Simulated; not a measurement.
**CaC₂: a line through a two-coordinate scan**

One line of a two-coordinate grid on CaC₂ (I4/mmm, No. 139; 3 atoms in the cell): equal normal strain along x and y is varied, at engineering shear strain xy = −20 %.

Method: DFT r2SCAN, scalar-relativistic, plane waves, PAW.

### Step 1. The system as given

Symmetry: I4/mmm, No. 139, tetragonal system. Conventional cell: a = 3.867 Å, b = 3.867 Å, c = 6.392 Å, α = 90.00°, β = 90.00°, γ = 90.00°. Around Ca (site symmetry 4/mmm) lie 10 C at 2.57 to 2.80 Å. Around C (site symmetry 4mm) lie 1 C at 1.25 Å.

As a file:

```
CELL_PARAMETERS angstrom
-1.93339 1.93339 3.19624
1.93339 -1.93339 3.19624
1.93339 1.93339 -3.19624
ATOMIC_POSITIONS crystal
Ca 0.00000 0.00000 0.00000
C 0.59791 0.59791 0.00000
C 0.40209 0.40209 0.00000
```

It goes back to a database entry, which need not be the stable form.

It is the result of an earlier relaxation at this level (volume 15.93 Å³/atom; gap on the mesh: 1.66 eV).

### Step 2. What is varied

The energy is mapped over two homogeneous strains (x along [1 0 0], y along [0 1 0], z along [0 0 1] of the conventional cell).

The axes are (1) engineering shear strain xy: 7 values from −30 to 30 %; (2) equal normal strain along x and y: 7 values from −15 to 15 %.

Nothing else is relaxed (fractional coordinates fixed). Energies count from the relaxed crystal. Points are written as (first, second).

### Step 3. The run at (−20 %, −15 %)

input.yaml

```yaml
crystal:
  lattice:
    - [-1.8367243943, 1.8367243943, 3.1962387411]
    - [1.8367243943, -1.8367243943, 3.1962387411]
    - [1.4500455745, 1.4500455745, -3.1962387411]
  atoms:
    - { symbol: Ca, position: [0.0, 0.0, 0.0] }
    - { symbol: C, position: [0.5979128859, 0.5979128859, 0.0] }
    - { symbol: C, position: [0.4020871141, 0.4020871141, 0.0] }
basis:
  ecutwfc: 520.0
kpoints:
  mp_grid: { grid: [10, 10, 10] }
hamiltonian:
  xc: r2scan
scf:
  occupations: { method: gaussian, width: 0.05 }
output:
  forces: true
  stress: true
  eigenvalues: true
```

Run with:

```console
dft run input.yaml --threads 1 --pin off --max-ram 2048MiB --backend cpu --events-out ev --progress --plain --runs-dir out
```

What it wrote, cut to the lines that bear on the results:

```text
Warning: RAYON_NUM_THREADS=1 ignored (pool sized by the plan → 1); use --threads N
[...]
Pseudopotentials: kind: paw
Pseudopotential: Ca, paw, valence charge 10, recommended cutoff 500 eV (meta_gga), Ca.paw
Pseudopotential: C, paw, valence charge 4, recommended cutoff 500 eV (meta_gga), C.paw
Functional definition: r2SCAN
[...]
Crystal: 3 atoms, lattice volume = 34.051 Å³
Basis set: ecut = 520 eV, 897 PW (Γ), exchange–correlation on 128×128×120 points (64 copies of the dense FFT grid, shifted against one another)
Bands: 13, of which v1, the nominal top of the filled ones, is band 9 counted from 1 (8 counted from 0)
Symmetry: 8 space group operations
Space group: Fmmm (ITA 69), of the structure as read, at distance tolerance 3.2e-5 Å
k-points: 171 of 1000
[...]
SCF iter   1: F=—  HF=-2322.122495 eV  |F-HF|=—  |Δ(HF+E_count)|=         —  Δρ=1.08e-2  dr2=2.81e-2  dr2_τ=4.54e-1  ethr=1.77e-3  ⟨swp⟩=7.3  Hψ=16220  notcnv=0
[...]
SCF iter   7: F=-2322.200256 eV  HF=-2322.200256 eV  |F-HF|=8.94e-9  |Δ(HF+E_count)|=   2.16e-7  Δρ=5.66e-6  dr2=7.79e-9  dr2_τ=9.61e-10  ethr=5.56e-10  ⟨swp⟩=6.1  Hψ=11269  notcnv=0
[...]
SCF converged after 7 iterations
Free energy (F): -2322.200256 eV
[...]
E sigma→0 (E₀):  -2322.200084 eV
Entropy (-TS):   -0.000346 eV (-0.115 meV/atom)
Fermi energy:    9.014860 eV
[...]
--- Forces (eV/Å), atoms counted from 1 ---
  atom   1  Ca     0.00000000     0.00000000     0.00000000
  atom   2  C     -0.00000000    -0.00000000    -0.09546156
  atom   3  C      0.00000000     0.00000000     0.09546156
[...]
--- Stress (GPa, compression-positive) ---
       77.725025      60.396812      -0.000000
       60.396812      77.725025      -0.000000
       -0.000000      -0.000000       6.099264
  P = ⅓ Tr σ = 53.8498 GPa (538.498 kbar)
--- Band table (eV; the first three rows and the last of 171) ---
  k-point 0: bands = ["-30.8358", "-11.4162", "-10.8876", "-10.8277", "-6.4521", "4.3280", "5.9198", "7.0883", "8.8935", "10.2629", "12.9728", "13.6132", "14.3164"]
[...]
```

Wall time 14 s (1 thread of Arm Neoverse V1, shared host); peak memory 0.49 GiB.

On the map this point reads 1076 meV/atom.

### Step 4. Grid point (−20 %, −10 %)

Changes to input.yaml since step 3:

```diff
@@ -2,5 +2,5 @@
   lattice:
-    - [-1.8367243943, 1.8367243943, 3.1962387411]
-    - [1.8367243943, -1.8367243943, 3.1962387411]
-    - [1.4500455745, 1.4500455745, -3.1962387411]
+    - [-1.9333940993, 1.9333940993, 3.1962387411]
+    - [1.9333940993, -1.9333940993, 3.1962387411]
+    - [1.5467152794, 1.5467152794, -3.1962387411]
   atoms:
```

Run with:

```console
dft run input.yaml --threads 1 --pin off --max-ram 2048MiB --backend cpu --events-out ev --progress --plain --runs-dir out
```

What it wrote, cut to the lines that bear on the results:

```text
Warning: RAYON_NUM_THREADS=1 ignored (pool sized by the plan → 1); use --threads N
[...]
[... 4 set-up lines as earlier in the session ...]
[...]
Crystal: 3 atoms, lattice volume = 38.232 Å³
Basis set: ecut = 520 eV, 1037 PW (Γ), exchange–correlation on 128×128×120 points (64 copies of the dense FFT grid, shifted against one another)
Bands: 13, of which v1, the nominal top of the filled ones, is band 9 counted from 1 (8 counted from 0)
[... 1 set-up line as earlier in the session ...]
Space group: Fmmm (ITA 69), of the structure as read, at distance tolerance 3.4e-5 Å
k-points: 171 of 1000
[...]
SCF iter   1: F=—  HF=-2323.799720 eV  |F-HF|=—  |Δ(HF+E_count)|=         —  Δρ=9.50e-3  dr2=2.47e-2  dr2_τ=4.04e-1  ethr=1.77e-3  ⟨swp⟩=6.8  Hψ=15503  notcnv=0
[...]
SCF iter   6: F=-2323.854847 eV  HF=-2323.854847 eV  |F-HF|=2.89e-9  |Δ(HF+E_count)|=   3.73e-7  Δρ=4.88e-6  dr2=6.04e-9  dr2_τ=1.08e-9  ethr=5.56e-10  ⟨swp⟩=6.1  Hψ=11624  notcnv=0
[...]
SCF converged after 6 iterations
Free energy (F): -2323.854847 eV
[...]
E sigma→0 (E₀):  -2323.854833 eV
Entropy (-TS):   -0.000028 eV (-0.009 meV/atom)
Fermi energy:    7.620523 eV
[...]
--- Forces (eV/Å), atoms counted from 1 ---
  atom   1  Ca     0.00000000     0.00000000     0.00000000
  atom   2  C      0.00000000     0.00000000    -0.38350563
  atom   3  C      0.00000000    -0.00000000     0.38350563
[...]
--- Stress (GPa, compression-positive) ---
       41.401437      35.621854       0.000000
       35.621854      41.401437       0.000000
        0.000000       0.000000       3.224220
  P = ⅓ Tr σ = 28.6757 GPa (286.757 kbar)
--- Band table (eV; the first three rows and the last of 171) ---
  k-point 0: bands = ["-32.5748", "-12.9327", "-12.6903", "-12.6220", "-7.4315", "3.5024", "4.5473", "5.8038", "6.8277", "9.2340", "11.8170", "12.0238", "12.6653"]
[...]
```

Wall time 13 s (1 thread of Arm Neoverse V1, shared host); peak memory 0.51 GiB.

On the map this point reads 525 meV/atom.

### Step 5. The run at (−20 %, −5 %)

Changes to input.yaml since step 4:

```diff
@@ -2,5 +2,5 @@
   lattice:
-    - [-1.9333940993, 1.9333940993, 3.1962387411]
-    - [1.9333940993, -1.9333940993, 3.1962387411]
-    - [1.5467152794, 1.5467152794, -3.1962387411]
+    - [-2.0300638043, 2.0300638043, 3.1962387411]
+    - [2.0300638043, -2.0300638043, 3.1962387411]
+    - [1.6433849844, 1.6433849844, -3.1962387411]
   atoms:
```

Run with:

```console
dft run input.yaml --threads 1 --pin off --max-ram 2048MiB --backend cpu --events-out ev --progress --plain --runs-dir out
```

What it wrote, cut to the lines that bear on the results:

```text
Warning: RAYON_NUM_THREADS=1 ignored (pool sized by the plan → 1); use --threads N
[...]
[... 4 set-up lines as earlier in the session ...]
[...]
Crystal: 3 atoms, lattice volume = 42.653 Å³
Basis set: ecut = 520 eV, 1137 PW (Γ), exchange–correlation on 128×128×120 points (64 copies of the dense FFT grid, shifted against one another)
Bands: 13, of which v1, the nominal top of the filled ones, is band 9 counted from 1 (8 counted from 0)
[... 1 set-up line as earlier in the session ...]
Space group: Fmmm (ITA 69), of the structure as read, at distance tolerance 3.5e-5 Å
k-points: 171 of 1000
[...]
SCF iter   1: F=—  HF=-2324.697580 eV  |F-HF|=—  |Δ(HF+E_count)|=         —  Δρ=7.73e-3  dr2=1.78e-2  dr2_τ=3.66e-1  ethr=1.77e-3  ⟨swp⟩=6.8  Hψ=15343  notcnv=0
[...]
SCF iter   6: F=-2324.738385 eV  HF=-2324.738385 eV  |F-HF|=1.04e-8  |Δ(HF+E_count)|=   3.31e-7  Δρ=6.96e-6  dr2=1.59e-8  dr2_τ=2.91e-9  ethr=5.56e-10  ⟨swp⟩=6.0  Hψ=11639  notcnv=0
[...]
SCF converged after 6 iterations
Free energy (F): -2324.738385 eV
[...]
E sigma→0 (E₀):  -2324.738385 eV
Fermi energy:    6.556497 eV
[...]
--- Forces (eV/Å), atoms counted from 1 ---
  atom   1  Ca     0.00000000     0.00000000     0.00000000
  atom   2  C     -0.00000000     0.00000000    -0.25653974
  atom   3  C     -0.00000000     0.00000000     0.25653974
[...]
--- Stress (GPa, compression-positive) ---
       18.928851      20.093388      -0.000000
       20.093388      18.928851       0.000000
        0.000000      -0.000000       1.645431
  P = ⅓ Tr σ = 13.1677 GPa (131.677 kbar)
--- Band table (eV; the first three rows and the last of 171) ---
  k-point 0: bands = ["-34.1318", "-14.3542", "-14.3029", "-14.1635", "-8.2572", "2.7185", "3.3486", "4.6976", "5.2466", "8.3156", "10.6582", "10.8007", "11.1982"]
[...]
```

Run time: 14 s. Hardware: 1 thread of Arm Neoverse V1, shared host; peak memory 0.52 GiB.

That is 230 meV/atom from the zero.

### Step 6. Variant: ecutwfc 40.4 Ry, mp_grid.shift [0.5, 0.5, 0.5]

Changes to input.yaml since step 5:

```diff
@@ -10,5 +10,5 @@
 basis:
-  ecutwfc: 520.0
+  ecutwfc: "40.4 Ry"
 kpoints:
-  mp_grid: { grid: [10, 10, 10] }
+  mp_grid: { grid: [10, 10, 10], shift: [0.5, 0.5, 0.5] }
 hamiltonian:
@@ -19,3 +19,3 @@
   forces: true
+  eigenvalues: true
   stress: true
-  eigenvalues: true
```

Run with:

```console
dft run input.yaml --threads 1 --pin off --max-ram 2048MiB --backend cpu --events-out ev --progress --plain --runs-dir out
```

What it wrote, cut to the lines that bear on the results:

```text
Warning: RAYON_NUM_THREADS=1 ignored (pool sized by the plan → 1); use --threads N
[...]
[... 4 set-up lines as earlier in the session ...]
[...]
Crystal: 3 atoms, lattice volume = 42.653 Å³
Basis set: ecut = 549.6700021689576 eV, 1243 PW (Γ), exchange–correlation on 144×144×128 points (64 copies of the dense FFT grid, shifted against one another)
Bands: 13, of which v1, the nominal top of the filled ones, is band 9 counted from 1 (8 counted from 0)
[... 2 set-up lines as earlier in the session ...]
k-points: 165 of 1000
[...]
SCF iter   1: F=—  HF=-2324.698494 eV  |F-HF|=—  |Δ(HF+E_count)|=         —  Δρ=7.76e-3  dr2=1.79e-2  dr2_τ=3.66e-1  ethr=1.77e-3  ⟨swp⟩=6.7  Hψ=14781  notcnv=0
[...]
SCF iter   6: F=-2324.739209 eV  HF=-2324.739209 eV  |F-HF|=8.47e-9  |Δ(HF+E_count)|=   3.38e-7  Δρ=6.53e-6  dr2=1.36e-8  dr2_τ=2.38e-9  ethr=5.56e-10  ⟨swp⟩=6.0  Hψ=11186  notcnv=0
[...]
SCF converged after 6 iterations
Free energy (F): -2324.739209 eV
[...]
E sigma→0 (E₀):  -2324.739209 eV
Fermi energy:    6.610393 eV
[...]
--- Forces (eV/Å), atoms counted from 1 ---
  atom   1  Ca     0.00000000     0.00000000    -0.00000000
  atom   2  C      0.00000000    -0.00000000    -0.25705821
  atom   3  C     -0.00000000     0.00000000     0.25705821
[...]
--- Stress (GPa, compression-positive) ---
       18.926321      20.093256       0.000000
       20.093256      18.926321       0.000000
        0.000000       0.000000       1.643339
  P = ⅓ Tr σ = 13.1653 GPa (131.653 kbar)
--- Band table (eV; the first three rows and the last of 165) ---
  k-point 0: bands = ["-34.1278", "-14.4369", "-14.3178", "-14.1763", "-8.0096", "2.3698", "3.4197", "4.4757", "4.7170", "9.1614", "10.1444", "11.3821", "11.4031"]
[...]
```

It took 17 s on 1 thread of Arm Neoverse V1, shared host; peak memory 0.57 GiB.

```csv
run,ending,energy change,pressure (GPa),gap (eV),force (eV/Å),cycles,time
step 5,converged,0,13.2,0.84,0.26,6,14 s
variant,converged,-0.3 meV/atom,13.2,0.97,0.26,6,17 s
```

Changing the cutoff and k-point mesh moves the energy by -0.3 meV/atom, and the gap on the mesh goes from 0.84 to 0.97 eV. A gap read on a mesh depends on which points the mesh holds, so that change can be sampling alone.

### Step 7. The run at (−20 %, 0 %)

Changes to input.yaml since step 5:

```diff
@@ -2,5 +2,5 @@
   lattice:
-    - [-2.0300638043, 2.0300638043, 3.1962387411]
-    - [2.0300638043, -2.0300638043, 3.1962387411]
-    - [1.6433849844, 1.6433849844, -3.1962387411]
+    - [-2.1267335092, 2.1267335092, 3.1962387411]
+    - [2.1267335092, -2.1267335092, 3.1962387411]
+    - [1.7400546894, 1.7400546894, -3.1962387411]
   atoms:
@@ -21 +21,5 @@
   eigenvalues: true
+  write_density: true
+  write_potential: true
+  elf: true
+  volumetric_format: npy
```

Run with:

```console
dft run input.yaml --threads 1 --pin off --max-ram 2048MiB --backend cpu --events-out ev --progress --plain --runs-dir out
```

What it wrote, cut to the lines that bear on the results:

```text
[...]
SCF converged after 6 iterations
Free energy (F): -2325.124909 eV
[...]
E sigma→0 (E₀):  -2325.124909 eV
Fermi energy:    5.611567 eV
[...]
--- Forces (eV/Å), atoms counted from 1 ---
  atom   1  Ca     0.00000000     0.00000000     0.00000000
  atom   2  C     -0.00000000     0.00000000    -0.07437922
  atom   3  C     -0.00000000    -0.00000000     0.07437922
[...]
--- Stress (GPa, compression-positive) ---
        5.895897      10.776279      -0.000000
       10.776279       5.895897      -0.000000
       -0.000000      -0.000000       0.378920
  P = ⅓ Tr σ = 4.0569 GPa (40.569 kbar)
--- Band table (eV; the first three rows and the last of 171) ---
  k-point 0: bands = ["-35.5189", "-15.7139", "-15.6634", "-15.5290", "-8.9512", "2.0063", "2.3062", "3.7604", "4.0315", "7.5094", "9.4862", "9.8844", "9.8928"]
[...]
```

Run time: 22 s. Hardware: 1 thread of Arm Neoverse V1, shared host; peak memory 0.57 GiB.

The maps below are laid out on the conventional cell.

Density in the ac plane at y = 0.000 (fractional), which holds Ca and C.

Ten even steps from '0' (0.09 e/Å³) to '9' (6.81 e/Å³):
```
763000012321000036
321000012221000012
000000012221000000
000000001110000000
000000000000000000
110000000000000001
221000000000000012
221000012321000012
321000036763000012
431000148984100013
321000036763000012
221000012321000012
221000000000000012
110000000000000001
000000000000000000
000000001110000000
000000012221000000
321000012221000012
763000012321000036
984100013431000148
```
Columns run along a and rows up along c, over one cell in 18 and 20 even steps from the bottom left corner. Atoms in the plane (fractional): Ca at (0.00, 0.00), Ca at (0.50, 0.50), C at (0.00, 0.60), C at (0.50, 0.10), C at (0.00, 0.40), C at (0.50, 0.90).

ELF in the same plane.

Ten even steps from ' ' (0.04) to '@' (0.95):
```
%%%%%%++..--####**++**####--  ++%%%%
%%%%**..  ==##**::  --**##==  ..**%%
----..    ==%%%%##**##%%%%==    ..--
::::..    --%%@@@@@@@@@@%%--    ..::
@@%%##==....==##%%@@%%##==....==##%%
@@@@@@%%--    ..::::::..    --%%@@@@
**##%%%%==    ..------..    ==%%%%##
  ::**##==  ..**%%%%%%**..  ==##**--
++**####--..++%%%%%%%%%%++  --####**
@@@@%%##--..##%%%%##%%%%##..--##%%@@
++**####--  ++%%%%%%%%%%++..--####**
  --**##==  ..**%%%%%%**..  ==##**::
**##%%%%==    ..------..    ==%%%%##
@@@@@@%%--    ..::::::..    --%%@@@@
@@%%##==....==##%%@@%%##==....==##%%
::::..    --%%@@@@@@@@@@%%--    ..::
----..    ==%%%%##**##%%%%==    ..--
%%%%**..  ==##**--  ::**##==  ..**%%
%%%%%%++  --####**++**####--..++%%%%
##%%%%##..--##%%@@@@@@%%##--..##%%%%
```
Columns run along a and rows up along c, over one cell in 18 and 20 even steps from the bottom left corner. Atoms in the plane (fractional): Ca at (0.00, 0.00), Ca at (0.50, 0.50), C at (0.00, 0.60), C at (0.50, 0.10), C at (0.00, 0.40), C at (0.50, 0.90).

Both are smooth PAW fields of the valence electrons: close to the nuclei they are not physical.

The highest ELF values outside the cores: 0.96 in the shell around C, 0.8 Å from C; 0.89 on the C–C line, 0.6 Å from C.

Energy on the map's scale: 101 meV/atom.

### Step 8. Grid point (−20 %, 5 %)

input.yaml

```yaml
crystal:
  lattice:
    - [-2.2234032142, 2.2234032142, 3.1962387411]
    - [2.2234032142, -2.2234032142, 3.1962387411]
    - [1.8367243943, 1.8367243943, -3.1962387411]
  atoms:
    - { symbol: Ca, position: [0.0, 0.0, 0.0] }
    - { symbol: C, position: [0.5979128859, 0.5979128859, 0.0] }
    - { symbol: C, position: [0.4020871141, 0.4020871141, 0.0] }
basis:
  ecutwfc: 520.0
kpoints:
  mp_grid: { grid: [10, 10, 10] }
hamiltonian:
  xc: r2scan
scf:
  occupations: { method: gaussian, width: 0.05 }
output:
  forces: true
  stress: true
  eigenvalues: true
```

Run with:

```console
dft run input.yaml --threads 1 --pin off --max-ram 2048MiB --backend cpu --events-out ev --progress --plain --runs-dir out
```

What it wrote, cut to the lines that bear on the results:

```text
[...]
SCF converged after 6 iterations
Free energy (F): -2325.205092 eV
[...]
E sigma→0 (E₀):  -2325.205092 eV
Fermi energy:    4.798181 eV
[...]
--- Forces (eV/Å), atoms counted from 1 ---
  atom   1  Ca     0.00000000     0.00000000     0.00000000
  atom   2  C      0.00000000     0.00000000     0.11035756
  atom   3  C      0.00000000    -0.00000000    -0.11035756
[...]
--- Stress (GPa, compression-positive) ---
       -1.376232       5.270450      -0.000000
        5.270450      -1.376232       0.000000
        0.000000       0.000000      -0.769041
  P = ⅓ Tr σ = -1.1738 GPa (-11.738 kbar)
--- Band table (eV; the first three rows and the last of 171) ---
  k-point 0: bands = ["-36.7491", "-16.9536", "-16.8534", "-16.7344", "-9.5488", "1.3648", "1.3909", "2.9616", "3.0771", "6.7993", "8.4726", "8.7049", "9.0741"]
[...]
```

Wall time 21 s (1 thread of Arm Neoverse V1, shared host); peak memory 0.59 GiB.

Energy on the map's scale: 75 meV/atom.

### Step 9. The run at (−20 %, 10 %)

Changes to input.yaml since step 8:

```diff
@@ -2,5 +2,5 @@
   lattice:
-    - [-2.2234032142, 2.2234032142, 3.1962387411]
-    - [2.2234032142, -2.2234032142, 3.1962387411]
-    - [1.8367243943, 1.8367243943, -3.1962387411]
+    - [-2.3200729192, 2.3200729192, 3.1962387411]
+    - [2.3200729192, -2.3200729192, 3.1962387411]
+    - [1.9333940993, 1.9333940993, -3.1962387411]
   atoms:
```

Run with:

```console
dft run input.yaml --threads 1 --pin off --max-ram 2048MiB --backend cpu --events-out ev --progress --plain --runs-dir out
```

What it wrote, cut to the lines that bear on the results:

```text
[...]
SCF converged after 6 iterations
Free energy (F): -2325.102755 eV
[...]
E sigma→0 (E₀):  -2325.102755 eV
Fermi energy:    4.097500 eV
[...]
--- Forces (eV/Å), atoms counted from 1 ---
  atom   1  Ca    -0.00000000     0.00000000     0.00000000
  atom   2  C      0.00000000    -0.00000000     0.27877146
  atom   3  C     -0.00000000     0.00000000    -0.27877146
[...]
--- Stress (GPa, compression-positive) ---
       -5.196251       2.064483      -0.000000
        2.064483      -5.196251       0.000000
        0.000000       0.000000      -1.836702
  P = ⅓ Tr σ = -4.0764 GPa (-40.764 kbar)
--- Band table (eV; the first three rows and the last of 171) ---
  k-point 0: bands = ["-37.8389", "-18.0466", "-17.9262", "-17.7979", "-10.0722", "0.5840", "0.7908", "2.2759", "2.3103", "6.1706", "7.5899", "7.6460", "8.3300"]
[...]
```

It took 22 s on 1 thread of Arm Neoverse V1, shared host; peak memory 0.6 GiB.

On the map this point reads 109 meV/atom.

### Step 10. Grid point (−20 %, 15 %)

Changes to input.yaml since step 9:

```diff
@@ -2,5 +2,5 @@
   lattice:
-    - [-2.3200729192, 2.3200729192, 3.1962387411]
-    - [2.3200729192, -2.3200729192, 3.1962387411]
-    - [1.9333940993, 1.9333940993, -3.1962387411]
+    - [-2.4167426241, 2.4167426241, 3.1962387411]
+    - [2.4167426241, -2.4167426241, 3.1962387411]
+    - [2.0300638043, 2.0300638043, -3.1962387411]
   atoms:
```

Run with:

```console
dft run input.yaml --threads 1 --pin off --max-ram 2048MiB --backend cpu --events-out ev --progress --plain --runs-dir out
```

What it wrote, cut to the lines that bear on the results:

```text
[...]
SCF converged after 6 iterations
Free energy (F): -2324.897220 eV
[...]
E sigma→0 (E₀):  -2324.897220 eV
Fermi energy:    3.488385 eV
[...]
--- Forces (eV/Å), atoms counted from 1 ---
  atom   1  Ca     0.00000000     0.00000000     0.00000000
  atom   2  C     -0.00000000    -0.00000000     0.42428325
  atom   3  C      0.00000000     0.00000000    -0.42428325
[...]
--- Stress (GPa, compression-positive) ---
       -6.973108       0.239931       0.000000
        0.239931      -6.973108      -0.000000
        0.000000       0.000000      -2.817391
  P = ⅓ Tr σ = -5.5879 GPa (-55.879 kbar)
--- Band table (eV; the first three rows and the last of 171) ---
  k-point 0: bands = ["-38.8040", "-19.0127", "-18.8885", "-18.7367", "-10.5357", "-0.1288", "0.2798", "1.6809", "1.6834", "5.6112", "6.6979", "6.8166", "7.6495"]
[...]
```

Run time: 22 s. Hardware: 1 thread of Arm Neoverse V1, shared host; peak memory 0.61 GiB.

On the map this point reads 177 meV/atom.

### Step 11. Results

| equal normal strain along x and y (%) | step | energy (meV/atom) | slope (meV/atom per %) | pressure (GPa) | band gap on the k-mesh (eV) | largest force on an atom (eV/Å) |
| --- | --- | --- | --- | --- | --- | --- |
| −15 | 3 | 1076 | −143 | 53.9 | 0.00 | 0.10 |
| −10 | 4 | 525 | −81 | 28.7 | 0.09 | 0.38 |
| −5 | 5 | 230 | −40 | 13.2 | 0.84 | 0.26 |
| 0 | 7 | 101 | −14 | 4.1 | 1.44 | 0.07 |
| 5 | 8 | 75 | 2 | −1.2 | 1.93 | 0.11 |
| 10 | 9 | 109 | 11 | −4.1 | 2.32 | 0.28 |
| 15 | 10 | 177 | 16 | −5.6 | 2.65 | 0.42 |

Energies count from the relaxed crystal. Slopes come from the forces and the stress, not from differences of energies.

```csv
run,outcome
"step 6, run with ecutwfc 40.4 Ry, mp_grid.shift [0.5, 0.5, 0.5] (against step 5)",-0.3 meV/atom; the gap on the mesh goes from 0.84 to 0.97 eV
```

What this shows: The lowest point of the line is at 5 %, 75 meV/atom from the zero. A fit to energies and slopes at the lowest point and its two neighbours puts the minimum at 4.3 %, with a curvature of about 2.6 meV/atom per %². Divided by the reference volume, that is a stiffness of about 260 GPa for this pattern of strain, with the ions clamped. The well is lopsided: two grid steps out, the energy rises by 156 meV/atom towards smaller values and 103 meV/atom towards larger ones. The highest point, at −15 %, lies 1002 meV/atom above the lowest. The gap on the mesh closes on part of the line. This is one cut through a surface in two coordinates; the map's lowest point lies off it. With the other coordinates free, the energies away from the reference would be the same or lower. The gap on the mesh closes on part of the grid.
